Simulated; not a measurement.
# WS2: As on a W site

What does As on a W site do to the electrons of WS2 (P6_3/mmc host)? The defect is relaxed in a supercell and its densities are compared with the perfect crystal's.

The COD entry's cell or inner coordinates are ideal or old and differ from later refinements, so a difference from it is no clean test against experiment.

Program: an electronic-structure code. Level of theory: DFT PBE, scalar-relativistic, plane waves, PAW. These are calculated values, not measurements.

## 1. The system as given

The structure is hexagonal, space group P6_3/mmc (No. 194). Conventional cell: a = 3.180 Å, b = 3.180 Å, c = 12.500 Å, α = 90.00°, β = 90.00°, γ = 120.00°. W (site symmetry -6m2) has 6 S at 2.41 Å in its first shell of neighbours. Around S (site symmetry 3m) lie 3 W at 2.41 Å.

Coordinates:

```cif
data_structure
_symmetry_space_group_name_H-M 'P6_3/mmc'
_symmetry_Int_Tables_number 194
_cell_length_a 3.1800
_cell_length_b 3.1800
_cell_length_c 12.5000
_cell_angle_alpha 90.000
_cell_angle_beta 90.000
_cell_angle_gamma 120.000
_cell_volume 109.47
loop_
_atom_site_label
_atom_site_type_symbol
_atom_site_symmetry_multiplicity
_atom_site_Wyckoff_symbol
_atom_site_fract_x
_atom_site_fract_y
_atom_site_fract_z
_atom_site_occupancy
W1 W 2 d 0.33333 0.66667 0.75000 1
S1 S 4 f 0.33333 0.66667 0.12500 1
```

The runs take a perfect supercell of 54 atoms; the defect goes to fractional position (0.111, 0.222, 0.250).

## 2. The perfect supercell

File input.yaml:

```yaml
crystal:
  lattice:
    - [9.54, 0.0, 0.0]
    - [-4.77, 8.261882, 0.0]
    - [0.0, 0.0, 12.5]
  atoms:
    - { symbol: W, position: [0.111111, 0.222222, 0.25] }
    - { symbol: W, position: [0.111111, 0.555556, 0.25] }
    - { symbol: W, position: [0.111111, 0.888889, 0.25] }
    - { symbol: W, position: [0.444444, 0.222222, 0.25] }
    - { symbol: W, position: [0.444444, 0.555556, 0.25] }
    - { symbol: W, position: [0.444444, 0.888889, 0.25] }
    - { symbol: W, position: [0.777778, 0.222222, 0.25] }
    - { symbol: W, position: [0.777778, 0.555556, 0.25] }
    - { symbol: W, position: [0.777778, 0.888889, 0.25] }
    - { symbol: W, position: [0.222222, 0.111111, 0.75] }
    - { symbol: W, position: [0.222222, 0.444444, 0.75] }
    - { symbol: W, position: [0.222222, 0.777778, 0.75] }
    - { symbol: W, position: [0.555556, 0.111111, 0.75] }
    - { symbol: W, position: [0.555556, 0.444444, 0.75] }
    - { symbol: W, position: [0.555556, 0.777778, 0.75] }
    - { symbol: W, position: [0.888889, 0.111111, 0.75] }
    - { symbol: W, position: [0.888889, 0.444444, 0.75] }
    - { symbol: W, position: [0.888889, 0.777778, 0.75] }
    - { symbol: S, position: [0.111111, 0.222222, 0.625] }
    - { symbol: S, position: [0.111111, 0.555556, 0.625] }
    - { symbol: S, position: [0.111111, 0.888889, 0.625] }
    - { symbol: S, position: [0.444444, 0.222222, 0.625] }
    - { symbol: S, position: [0.444444, 0.555556, 0.625] }
    - { symbol: S, position: [0.444444, 0.888889, 0.625] }
    - { symbol: S, position: [0.777778, 0.222222, 0.625] }
    - { symbol: S, position: [0.777778, 0.555556, 0.625] }
    - { symbol: S, position: [0.777778, 0.888889, 0.625] }
    - { symbol: S, position: [0.222222, 0.111111, 0.125] }
    - { symbol: S, position: [0.222222, 0.444444, 0.125] }
    - { symbol: S, position: [0.222222, 0.777778, 0.125] }
    - { symbol: S, position: [0.555556, 0.111111, 0.125] }
    - { symbol: S, position: [0.555556, 0.444444, 0.125] }
    - { symbol: S, position: [0.555556, 0.777778, 0.125] }
    - { symbol: S, position: [0.888889, 0.111111, 0.125] }
    - { symbol: S, position: [0.888889, 0.444444, 0.125] }
    - { symbol: S, position: [0.888889, 0.777778, 0.125] }
    - { symbol: S, position: [0.111111, 0.222222, 0.875] }
    - { symbol: S, position: [0.111111, 0.555556, 0.875] }
    - { symbol: S, position: [0.111111, 0.888889, 0.875] }
    - { symbol: S, position: [0.444444, 0.222222, 0.875] }
    - { symbol: S, position: [0.444444, 0.555556, 0.875] }
    - { symbol: S, position: [0.444444, 0.888889, 0.875] }
    - { symbol: S, position: [0.777778, 0.222222, 0.875] }
    - { symbol: S, position: [0.777778, 0.555556, 0.875] }
    - { symbol: S, position: [0.777778, 0.888889, 0.875] }
    - { symbol: S, position: [0.222222, 0.111111, 0.375] }
    - { symbol: S, position: [0.222222, 0.444444, 0.375] }
    - { symbol: S, position: [0.222222, 0.777778, 0.375] }
    - { symbol: S, position: [0.555556, 0.111111, 0.375] }
    - { symbol: S, position: [0.555556, 0.444444, 0.375] }
    - { symbol: S, position: [0.555556, 0.777778, 0.375] }
    - { symbol: S, position: [0.888889, 0.111111, 0.375] }
    - { symbol: S, position: [0.888889, 0.444444, 0.375] }
    - { symbol: S, position: [0.888889, 0.777778, 0.375] }
basis:
  ecutwfc: 420
  fft_grid_basis: typed
kpoints:
  mp_grid: { grid: [3, 3, 1] }
hamiltonian:
  xc: pbe
  pseudopotentials: { kind: paw }
scf:
  occupations: { method: gaussian, width: 0.05 }
output:
  forces: true
  stress: false
  eigenvalues: true
  bader: false
  write_density: true
  volumetric_format: npy
```

Run with:

```console
dft run input.yaml --threads 8 --pin off --max-ram 16384MiB --backend cpu --events-out ev --progress --plain --runs-dir out
```

Standard output, cut to the lines that bear on the results:

```text
Warning: the atoms were moved onto the symmetric positions of the space group found under crystal.symmetry.tolerance 1.0e-5 (fractional; no operation is sought that the atoms, as they stand in a round, miss by more than twice it, and no atom is moved by as much as it), and the run uses [...]
Warning: RAYON_NUM_THREADS=8 ignored (pool sized by the plan → 8); use --threads N
[...]
Pseudopotentials: kind: paw
Pseudopotential: W, paw, valence charge 14, recommended cutoff 420 eV (normal), W.paw
Pseudopotential: S, paw, valence charge 6, recommended cutoff 420 eV (normal), S.paw
Functional definition: PBE
[...]
Crystal: 54 atoms, lattice volume = 985.229 Å³
Basis set: ecut = 420 eV, 19181 PW (Γ), exchange–correlation on 128×128×180 points (8 copies of the dense FFT grid, shifted against one another)
[...]
k-points: 3 of 9
[...]
SCF iter   1: F=—  HF=-219444.885369 eV  |F-HF|=—  |Δ(HF+E_count)|=         —  Δρ=5.01e-3  dr2=1.28e-1  ethr=1.77e-3  ⟨swp⟩=6.0  Hψ=3605  notcnv=0
[...]
SCF iter   7: F=-219444.968546 eV  HF=-219444.968546 eV  |F-HF|=1.50e-8  |Δ(HF+E_count)|=   2.23e-7  Δρ=8.70e-7  dr2=1.22e-8  ethr=2.14e-11  ⟨swp⟩=9.7  Hψ=3632  notcnv=0
[...]
SCF converged after 7 iterations
Free energy (F): -219444.968546 eV
[...]
E sigma→0 (E₀):  -219444.968546 eV
Fermi energy:    11.836224 eV
[...]
--- Forces (eV/Å), atoms counted from 1 ---
  atom   1  W      0.00000000    -0.00000000    -0.00000000
  atom   2  W     -0.00000000    -0.00000000    -0.00000000
  atom   3  W     -0.00000000    -0.00000000    -0.00000000
  atom   4  W      0.00000000    -0.00000000    -0.00000000
  atom   5  W     -0.00000000    -0.00000000    -0.00000000
  atom   6  W     -0.00000000    -0.00000000    -0.00000000
  atom   7  W      0.00000000    -0.00000000    -0.00000000
  atom   8  W      0.00000000    -0.00000000    -0.00000000
[...]
--- Band table (eV) ---
[...]
```

Wall time 7.1 s (8 threads of Arm Neoverse V2, shared host); peak memory 3.9 GiB.

## 3. Relaxing the defect cell

Atoms within 3.2 Å of the site are nudged at random by about 0.03 Å, and the nearest get small starting moments, so that symmetry and spin can break.

input.yaml: that of step 2 with these lines changed.

```diff
@@ -6,11 +6,11 @@
   atoms:
-    - { symbol: W, position: [0.111111, 0.222222, 0.25] }
-    - { symbol: W, position: [0.111111, 0.555556, 0.25] }
-    - { symbol: W, position: [0.111111, 0.888889, 0.25] }
-    - { symbol: W, position: [0.444444, 0.222222, 0.25] }
-    - { symbol: W, position: [0.444444, 0.555556, 0.25] }
+    - { symbol: As, position: [0.112404887, 0.2248157532, 0.2501467827], spin: 0.5 }
+    - { symbol: W, position: [0.1010507798, 0.5419641267, 0.245923666] }
+    - { symbol: W, position: [0.1124153876, 0.8891652724, 0.2509631568] }
+    - { symbol: W, position: [0.4441425509, 0.2204139999, 0.2502923527] }
+    - { symbol: W, position: [0.4392445269, 0.552940482, 0.2524088917] }
     - { symbol: W, position: [0.444444, 0.888889, 0.25] }
-    - { symbol: W, position: [0.777778, 0.222222, 0.25] }
+    - { symbol: W, position: [0.7796039276, 0.2243175278, 0.2464106477] }
     - { symbol: W, position: [0.777778, 0.555556, 0.25] }
-    - { symbol: W, position: [0.777778, 0.888889, 0.25] }
+    - { symbol: W, position: [0.7854573831, 0.8998211298, 0.2515654713] }
     - { symbol: W, position: [0.222222, 0.111111, 0.75] }
@@ -33,4 +33,4 @@
     - { symbol: S, position: [0.777778, 0.888889, 0.625] }
-    - { symbol: S, position: [0.222222, 0.111111, 0.125] }
-    - { symbol: S, position: [0.222222, 0.444444, 0.125] }
+    - { symbol: S, position: [0.219308813, 0.1080071809, 0.1239844525], spin: 0.5 }
+    - { symbol: S, position: [0.2231570331, 0.4509174411, 0.1268077915], spin: 0.5 }
     - { symbol: S, position: [0.222222, 0.777778, 0.125] }
@@ -39,3 +39,3 @@
     - { symbol: S, position: [0.555556, 0.777778, 0.125] }
-    - { symbol: S, position: [0.888889, 0.111111, 0.125] }
+    - { symbol: S, position: [0.8863112355, 0.1075463894, 0.1265321747], spin: 0.5 }
     - { symbol: S, position: [0.888889, 0.444444, 0.125] }
@@ -51,4 +51,4 @@
     - { symbol: S, position: [0.777778, 0.888889, 0.875] }
-    - { symbol: S, position: [0.222222, 0.111111, 0.375] }
-    - { symbol: S, position: [0.222222, 0.444444, 0.375] }
+    - { symbol: S, position: [0.226635106, 0.1147869057, 0.3714662434], spin: 0.5 }
+    - { symbol: S, position: [0.2232425911, 0.4472863592, 0.374435685], spin: 0.5 }
     - { symbol: S, position: [0.222222, 0.777778, 0.375] }
@@ -57,5 +57,7 @@
     - { symbol: S, position: [0.555556, 0.777778, 0.375] }
-    - { symbol: S, position: [0.888889, 0.111111, 0.375] }
+    - { symbol: S, position: [0.8833214238, 0.1099749064, 0.3747401268], spin: 0.5 }
     - { symbol: S, position: [0.888889, 0.444444, 0.375] }
     - { symbol: S, position: [0.888889, 0.777778, 0.375] }
+magnetization:
+  spin_polarized: true
 basis:
@@ -73,5 +75,10 @@
   stress: false
-  eigenvalues: true
+  eigenvalues: false
   bader: false
-  write_density: true
+  write_density: false
   volumetric_format: npy
+  populations: true
+relax:
+  adjacent_minimum: "off"
+  max_steps: 30
+  f_tol: 0.05
```

Run with:

```console
dft run input.yaml --threads 8 --pin off --max-ram 16384MiB --backend cpu --events-out ev --progress --plain --runs-dir out
```

Standard output:

```text
settings of this run that can trade accuracy for cost: output.eigenvalues: false. Do not mix this run's numbers with those of runs without the same settings; the input reference describes each key
Warning: RAYON_NUM_THREADS=8 ignored (pool sized by the plan → 8); use --threads N
Engine: dft, aarch64-unknown-linux-gnu
Pseudopotentials: kind: paw
Pseudopotential: As, paw, valence charge 15, recommended cutoff 420 eV (normal), As.paw
Pseudopotential: W, paw, valence charge 14, recommended cutoff 420 eV (normal), W.paw
Pseudopotential: S, paw, valence charge 6, recommended cutoff 420 eV (normal), S.paw
Functional definition: PBE
  parameter kappa = 0.804
  parameter beta = 0.06672455060314922
  exchange = pbe_x(kappa = kappa, mu = beta*pi^2/3)
  correlation = pbe_c(beta = beta)
Crystal: 54 atoms, lattice volume = 985.229 Å³
Basis set: ecut = 420 eV, 19181 PW (Γ), exchange–correlation on 128×128×180 points (8 copies of the dense FFT grid, shifted against one another)
Bands: 291, of which v1, the nominal top of the filled ones, is band 235 counted from 1 (234 counted from 0)
Symmetry: 1 space group operations
Space group: P1 (ITA 1), of the structure as read, at distance tolerance 1.0e-4 Å
Magnetic group: BNS 1.1 (UNI 1), of the structure as read, at distance tolerance 1.0e-4 Å
k-points: 5 of 9 (time reversal used)
Non-local potential: As, projectors of the file, l = 0: 2, l = 1: 2, l = 2: 3, l = 3: 1
Non-local potential: W, projectors of the file, l = 0: 3, l = 1: 2, l = 2: 2, l = 3: 1
Non-local potential: S, projectors of the file, l = 0: 2, l = 1: 2, l = 2: 2
PAW form: soft (Blöchl's): semilocal exchange-correlation on the pseudo side does not see the compensation charge
PAW one-centre angular grid: As, 590 points (default); XC on 64 Gauss nodes
PAW one-centre angular grid: W, 590 points (default); XC on 64 Gauss nodes
PAW one-centre angular grid: S, 110 points (default); XC on 64 Gauss nodes
Starting moments: Σ|m| = 3.5 μB on 7 of 54 sites
Initial wavefunctions: pseudopotential atomic-orbital guess
Functional: x = pbe(κ = 0.804, μ = 0.2195149727645171), c = pbe(β = 0.06672455060314922)
SCF iter   1: F=—  HF=-213912.555904 eV  |F-HF|=—  |Δ(HF+E_count)|=         —  Δρ=2.34e-2 (↑2.31e-2 ↓2.34e-2)  dr2=2.35e1  dr2_m=1.99e-1  M=0.522 μB ∫|m|=0.927 μB  β_m=0.30  ethr=3.10e-3  ⟨swp⟩=6.0  Hψ=12201  notcnv=0  defer=2
Mixer restart at iter 1: flushing history
preconditioner: auto → Kerker (q_TF=auto, 2.411 Å⁻¹)  [metal: Δε(μ)=0.033 eV  Ē_g=8.709 eV  σ=0.050 eV  W_gap=0.34  n_scr=236 (ndim 8)  ℏωp=21.3 eV  f_vac=0.005  D(μ)=8.21/eV (n_scr^D=22)]
spin=Collinear: Kerker preconditioning applied to the charge; magnetization (m = ρ↑ − ρ↓) channel mixes plain (no charge-response kernel on spin).
SCF iter   2: F=—  HF=-213910.927554 eV  |F-HF|=—  |Δ(HF+E_count)|=    1.63e0  Δρ=1.65e-2 (↑1.62e-2 ↓1.65e-2)  dr2=1.22e1  dr2_m=1.13e-1  M=0.412 μB ∫|m|=0.743 μB  β_m=0.60  ethr=3.10e-3  ⟨swp⟩=2.0  Hψ=3400  notcnv=0  defer=513
SCF iter   3: F=—  HF=-213910.167584 eV  |F-HF|=—  |Δ(HF+E_count)|=   7.60e-1  Δρ=4.66e-3 (↑4.33e-3 ↓4.66e-3)  dr2=1.98e0  dr2_m=7.67e-3  M=0.211 μB ∫|m|=0.320 μB  β_m=0.80  ethr=2.60e-3  ⟨swp⟩=2.0  Hψ=4221  notcnv=0  defer=513
SCF iter   4: F=—  HF=-213909.985161 eV  |F-HF|=—  |Δ(HF+E_count)|=   1.82e-1  Δρ=1.41e-3 (↑1.38e-3 ↓1.41e-3)  dr2=2.77e-1  dr2_m=1.66e-4  M=0.097 μB ∫|m|=0.131 μB  β_m=0.90  ethr=4.21e-4  ⟨swp⟩=2.0  Hψ=4334  notcnv=0  defer=514
SCF iter   5: F=—  HF=-213909.986057 eV  |F-HF|=—  |Δ(HF+E_count)|=         —  Δρ=1.07e-3 (↑1.04e-3 ↓1.07e-3)  dr2=1.49e-1  dr2_m=5.38e-5  M=0.061 μB ∫|m|=0.080 μB  β_m=0.90  ethr=5.90e-5  ⟨swp⟩=2.0  Hψ=4181  notcnv=0  defer=514
SCF iter   6: F=—  HF=-213909.991448 eV  |F-HF|=—  |Δ(HF+E_count)|=   5.39e-3  Δρ=5.01e-4 (↑4.79e-4 ↓5.01e-4)  dr2=2.59e-2  dr2_m=2.55e-5  M=0.037 μB ∫|m|=0.051 μB  β_m=0.88  ethr=3.17e-5  ⟨swp⟩=2.0  Hψ=4049  notcnv=0  defer=514
[... 124 lines left out ...]
    - { symbol: S, position: [0.7775844135291157, 0.889012949071279, 0.6244066163457006] }
    - { symbol: S, position: [0.22704284723789148, 0.10623020005609422, 0.1264644346088098] }
    - { symbol: S, position: [0.22705290500408246, 0.45432989249687605, 0.12644146469226303] }
    - { symbol: S, position: [0.2247229364808063, 0.7791048780308155, 0.12242718082832311] }
    - { symbol: S, position: [0.5541847999364894, 0.10859720409549216, 0.12244757212964023] }
    - { symbol: S, position: [0.5547051665842682, 0.44410592856926534, 0.12528394175701793] }
    - { symbol: S, position: [0.5541205504081403, 0.7790599936470279, 0.12238891327628533] }
    - { symbol: S, position: [0.8788628853946964, 0.10616837231620531, 0.12643670448075706] }
    - { symbol: S, position: [0.8892067044590948, 0.44412387428748773, 0.12527150114291336] }
    - { symbol: S, position: [0.8892163573463381, 0.7786648412673063, 0.12530768513849394] }
    - { symbol: S, position: [0.11091921667906283, 0.22227993062302745, 0.8753339738960919] }
    - { symbol: S, position: [0.11095779077649529, 0.5556021832388889, 0.8753935802939293] }
    - { symbol: S, position: [0.11095500597660751, 0.889008638003445, 0.8753892012478945] }
    - { symbol: S, position: [0.4441749363692595, 0.2222295598912458, 0.8753895364224701] }
    - { symbol: S, position: [0.4441894057407227, 0.5556055101130893, 0.8753981355700836] }
    - { symbol: S, position: [0.44424058334113065, 0.8889520618937958, 0.8752707515044371] }
    - { symbol: S, position: [0.7775837900873658, 0.22223498023752924, 0.875393573477157] }
    - { symbol: S, position: [0.7775816977875609, 0.5556221049263221, 0.8752763675950836] }
    - { symbol: S, position: [0.7775836112646551, 0.8890071288203573, 0.8753982812405162] }
    - { symbol: S, position: [0.22703826283271997, 0.10624438888593325, 0.37339445709458474] }
    - { symbol: S, position: [0.2270733645833846, 0.4543234901423004, 0.37342913967856134] }
    - { symbol: S, position: [0.224736051182193, 0.7791068205660664, 0.3774689081311039] }
    - { symbol: S, position: [0.5541979569163834, 0.1085952583449191, 0.3774348224235308] }
    - { symbol: S, position: [0.5547144437749565, 0.4441147467562431, 0.3746097211222943] }
    - { symbol: S, position: [0.554130474186679, 0.7790705988133142, 0.37748191670808723] }
    - { symbol: S, position: [0.878883507288311, 0.10616766126404784, 0.37341640206770393] }
    - { symbol: S, position: [0.8891918411422987, 0.44412820617993165, 0.3746153340982069] }
    - { symbol: S, position: [0.889190751112207, 0.7786527334233337, 0.37458278326139066] }
--- Löwdin populations: 54 sites ---
  site symbol       q [e]    m [muB]
     0     As     14.4854    -0.0000
     1      W     13.5179     0.0000
     2      W     13.5172     0.0001
     3      W     13.5175     0.0000
     4      W     13.5178     0.0000
     5      W     13.5486     0.0000
     6      W     13.5179     0.0000
     7      W     13.5337     0.0000
     8      W     13.5174     0.0001
     9      W     13.5292     0.0000
    10      W     13.5292     0.0000
    11      W     13.5302     0.0000
    12      W     13.5302     0.0000
    13      W     13.5284     0.0000
    14      W     13.5302     0.0000
    15      W     13.5292     0.0000
    16      W     13.5284     0.0000
    17      W     13.5285     0.0000
    18      S      6.1118     0.0000
    19      S      6.1134     0.0000
    20      S      6.1133     0.0000
    21      S      6.1133     0.0000
    22      S      6.1134     0.0000
    23      S      6.1142     0.0000
    24      S      6.1133     0.0000
    25      S      6.1149     0.0000
    26      S      6.1134     0.0000
    27      S      6.1566     0.0000
    28      S      6.1555     0.0000
    29      S      6.0980     0.0000
    30      S      6.0979     0.0000
    31      S      6.1266     0.0000
    32      S      6.0979     0.0000
    33      S      6.1559     0.0000
    34      S      6.1266     0.0000
    35      S      6.1268     0.0000
    36      S      6.1118     0.0000
    37      S      6.1134     0.0000
    38      S      6.1133     0.0000
    39      S      6.1133     0.0000
    40      S      6.1134     0.0000
    41      S      6.1142     0.0000
    42      S      6.1134     0.0000
    43      S      6.1149     0.0000
    44      S      6.1134     0.0000
    45      S      6.1565     0.0000
    46      S      6.1556     0.0000
    47      S      6.0980     0.0000
    48      S      6.0980     0.0000
    49      S      6.1266     0.0000
    50      S      6.0979     0.0000
    51      S      6.1559     0.0000
    52      S      6.1266     0.0000
    53      S      6.1268     0.0000
  spilling = 0.009035 (of n_electrons = 469.000000)
settings of this run that can trade accuracy for cost: output.eigenvalues: false. Do not mix this run's numbers with those of runs without the same settings; the input reference describes each key
```

It took 4.7 min on 8 threads of Arm Neoverse V2, shared host; peak memory 9.4 GiB.

```tsv
step	energy from step 1 (eV)	largest force component (eV/Å)
1	0.000	3.733
2	-0.883	0.553
3	-0.921	0.106
4	-0.924	0.012
```

(Part 1 of 3 ends here.)
